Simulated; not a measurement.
**Molecular dynamics of Li₅Cu₄Sb₂O₁₂**

The input (input.yaml):

```yaml
crystal:
  lattice:
    - [2.787445, -4.360667, 0.0]
    - [2.787445, 4.360667, 0.0]
    - [-0.570526, 0.0, 9.886086]
  atoms:
    - { symbol: Li, position: [0.155041, 0.320123, 0.998596] }
    - { symbol: Li, position: [0.320123, 0.155041, 0.498596] }
    - { symbol: Li, position: [0.910526, 0.089474, 0.25] }
    - { symbol: Li, position: [0.679877, 0.844959, 0.501404] }
    - { symbol: Li, position: [0.844959, 0.679877, 0.001404] }
    - { symbol: Cu, position: [0.5, 0.0, 0.0] }
    - { symbol: Cu, position: [0.412264, 0.587736, 0.75] }
    - { symbol: Cu, position: [0.587736, 0.412264, 0.25] }
    - { symbol: Cu, position: [0.0, 0.5, 0.5] }
    - { symbol: Sb, position: [0.751098, 0.248902, 0.75] }
    - { symbol: Sb, position: [0.248902, 0.751098, 0.25] }
    - { symbol: O, position: [0.079867, 0.571776, 0.851417] }
    - { symbol: O, position: [0.46546, 0.301408, 0.870085] }
    - { symbol: O, position: [0.571776, 0.079867, 0.351417] }
    - { symbol: O, position: [0.791899, 0.987537, 0.885781] }
    - { symbol: O, position: [0.301408, 0.46546, 0.370085] }
    - { symbol: O, position: [0.987537, 0.791899, 0.385781] }
    - { symbol: O, position: [0.012463, 0.208101, 0.614219] }
    - { symbol: O, position: [0.698592, 0.53454, 0.629915] }
    - { symbol: O, position: [0.208101, 0.012463, 0.114219] }
    - { symbol: O, position: [0.428224, 0.920133, 0.648583] }
    - { symbol: O, position: [0.53454, 0.698592, 0.129915] }
    - { symbol: O, position: [0.920133, 0.428224, 0.148583] }
basis:
  ecutwfc: 420.0
kpoints:
  mp_grid: { grid: [2, 2, 1] }
hamiltonian:
  xc: pbe
  dispersion: d3bj
scf:
  occupations: { method: fermi_dirac, width: 0.05 }
  lower_state_search: "off"
md:
  timestep: 1
  n_steps: 120
  ensemble: npt_langevin
  temperature: 1500.0
  initial_velocities: maxwell_boltzmann
  seed: 236322
  friction: 0.02
  pressure: 0.0
  fix_cell: [shape]
```

Run as:

```bash
$ dft run input.yaml --threads 1 --pin off --max-ram 3072MiB --backend cpu --events-out ev --progress --plain --runs-dir out
```

It starts from an unrelaxed structure (largest force component 0.92 eV/Å).

Output, in part (step lines):

```
md step     0: t =     0.00 fs  T =  1434.8 K  F+E_penalty+E_count = -47307.04652487 eV  E_kin = 4.265580 eV  conserved = -47303.48955157 eV  P_inst = -3.9493 GPa  V = 240.3331 Å³  selection 1  (11 SCF iters)
md step     1: t =     1.00 fs  T =  1551.5 K  F+E_penalty+E_count = -47307.06383707 eV  E_kin = 4.612633 eV  conserved = -47303.48973393 eV  P_inst = -3.9721 GPa  V = 240.3164 Å³  selection 1  (11 SCF iters)
md step     2: t =     2.00 fs  T =  1467.1 K  F+E_penalty+E_count = -47307.05681653 eV  E_kin = 4.361671 eV  conserved = -47303.48934039 eV  P_inst = -4.1605 GPa  V = 240.2891 Å³  selection 1  (11 SCF iters)
md step     3: t =     3.00 fs  T =  1485.4 K  F+E_penalty+E_count = -47307.02965462 eV  E_kin = 4.415950 eV  conserved = -47303.48928313 eV  P_inst = -4.0997 GPa  V = 240.2352 Å³  selection 1  (10 SCF iters)
md step     4: t =     4.00 fs  T =  1565.0 K  F+E_penalty+E_count = -47306.98222062 eV  E_kin = 4.652605 eV  conserved = -47303.48914006 eV  P_inst = -3.8718 GPa  V = 240.1578 Å³  selection 1  (10 SCF iters)
md step     5: t =     5.00 fs  T =  1574.8 K  F+E_penalty+E_count = -47306.90908193 eV  E_kin = 4.681856 eV  conserved = -47303.48938033 eV  P_inst = -3.7006 GPa  V = 240.1022 Å³  selection 1  (8 SCF iters)
md step     6: t =     6.00 fs  T =  1568.9 K  F+E_penalty+E_count = -47306.81230573 eV  E_kin = 4.664331 eV  conserved = -47303.48942763 eV  P_inst = -3.4935 GPa  V = 239.9827 Å³  selection 1  (9 SCF iters)
md step     7: t =     7.00 fs  T =  1521.8 K  F+E_penalty+E_count = -47306.70099895 eV  E_kin = 4.524181 eV  conserved = -47303.48908032 eV  P_inst = -3.2423 GPa  V = 239.7712 Å³  selection 1  (8 SCF iters)
[... lines left out ...]
```

The steps, from the saved trajectory:

```
time (fs)  T (K)  potential energy less start (eV)  conserved less start (meV/atom)  P (GPa)  volume (Å³)
      0.0   1435                             0.000                             0.00     -3.9        240.3
      4.0   1565                             0.064                             0.02     -3.9        240.2
      8.0   1439                             0.467                             0.03     -3.0        239.5
     12.0   1354                             0.969                             0.03     -0.8        238.0
     16.0   1357                             1.473                             0.04      2.2        236.2
     20.0   1236                             1.944                             0.01      4.6        234.7
     24.0   1257                             2.239                            -0.01      6.3        233.1
     28.0   1319                             2.458                            -0.01      7.7        231.9
     32.0   1151                             2.652                             0.01      8.7        231.3
     36.0   1124                             2.733                             0.02      9.4        231.3
     40.0   1177                             2.710                             0.03      8.9        232.0
     44.0   1326                             2.389                            -0.01      7.6        233.5
     48.0   1587                             2.043                            -0.10      5.8        235.3
     52.0   1423                             2.029                            -0.10      3.5        237.7
     56.0   1412                             2.349                            -0.07      2.2        239.6
     60.0   1174                             2.866                            -0.02      0.7        242.0
     64.0   1003                             3.347                             0.03     -0.2        244.3
     68.0   1128                             3.403                            -0.04     -0.2        246.0
     72.0   1294                             3.319                            -0.05      0.5        247.8
     76.0   1513                             2.976                            -0.07      1.1        249.7
     80.0   1552                             2.645                            -0.09      1.4        251.2
     84.0   1603                             2.658                            -0.13      2.4        252.0
     88.0   1553                             3.166                            -0.15      3.9        252.3
     92.0   1275                             3.951                            -0.04      4.7        252.6
     96.0   1287                             4.525                             0.03      5.0        253.0
    100.0   1592                             4.312                            -0.06      3.7        253.9
    104.0   1718                             3.854                            -0.21      1.7        254.4
    108.0   1858                             3.767                            -0.25      0.2        254.5
    112.0   2076                             4.440                            -0.20     -0.2        255.6
    116.0   1581                             5.155                            -0.03     -1.0        256.8
    120.0   1379                             5.193                            -0.08     -1.4        257.8
```

The run went to its last step. The conserved energy stayed within 0.29 meV per atom of its start (net change -0.085 meV per atom), so the integration is sound. A run of 0.12 ps of so small a system gives no equilibrium averages. Limits of this set-up: coarse k mesh, odd electron count without spin. The cell's volume went from 240 to 258 Å³.

Mean squared displacements from the first frame to the last, about the centre of mass, the cell's change included: Li 0.35 Å², Cu 0.23 Å², Sb 0.14 Å², O 0.28 Å².

Last frame:

```xyz
23
Lattice="2.8535 -4.4640 0.0000 2.8535 4.4640 0.0000 -0.5840 0.0000 10.1204" Properties=species:S:1:pos:R:3
Li 0.463 0.809 10.387
Li 1.479 -0.912 5.392
Li 2.380 -3.454 1.982
Li 4.111 0.853 4.580
Li 3.818 -1.006 -0.273
Cu 0.962 -2.035 -0.160
Cu 2.114 0.719 7.443
Cu 3.129 -0.826 3.007
Cu 1.380 2.073 5.271
Sb 2.197 -2.430 7.551
Sb 2.944 2.365 2.278
O 0.447 1.694 9.083
O 1.512 -0.743 8.807
O 1.666 -2.171 3.472
O 3.484 0.865 8.831
O 2.067 0.748 3.730
O 5.204 -0.989 3.972
O 0.446 0.793 6.514
O 3.021 -1.048 6.490
O 0.547 -0.608 1.153
O 3.481 2.071 6.193
O 3.720 0.945 1.197
O 3.850 -2.007 1.774
```

The run took 15 min on 1 thread of Arm Neoverse V2, on a shared host, peak memory 0.69 GiB.
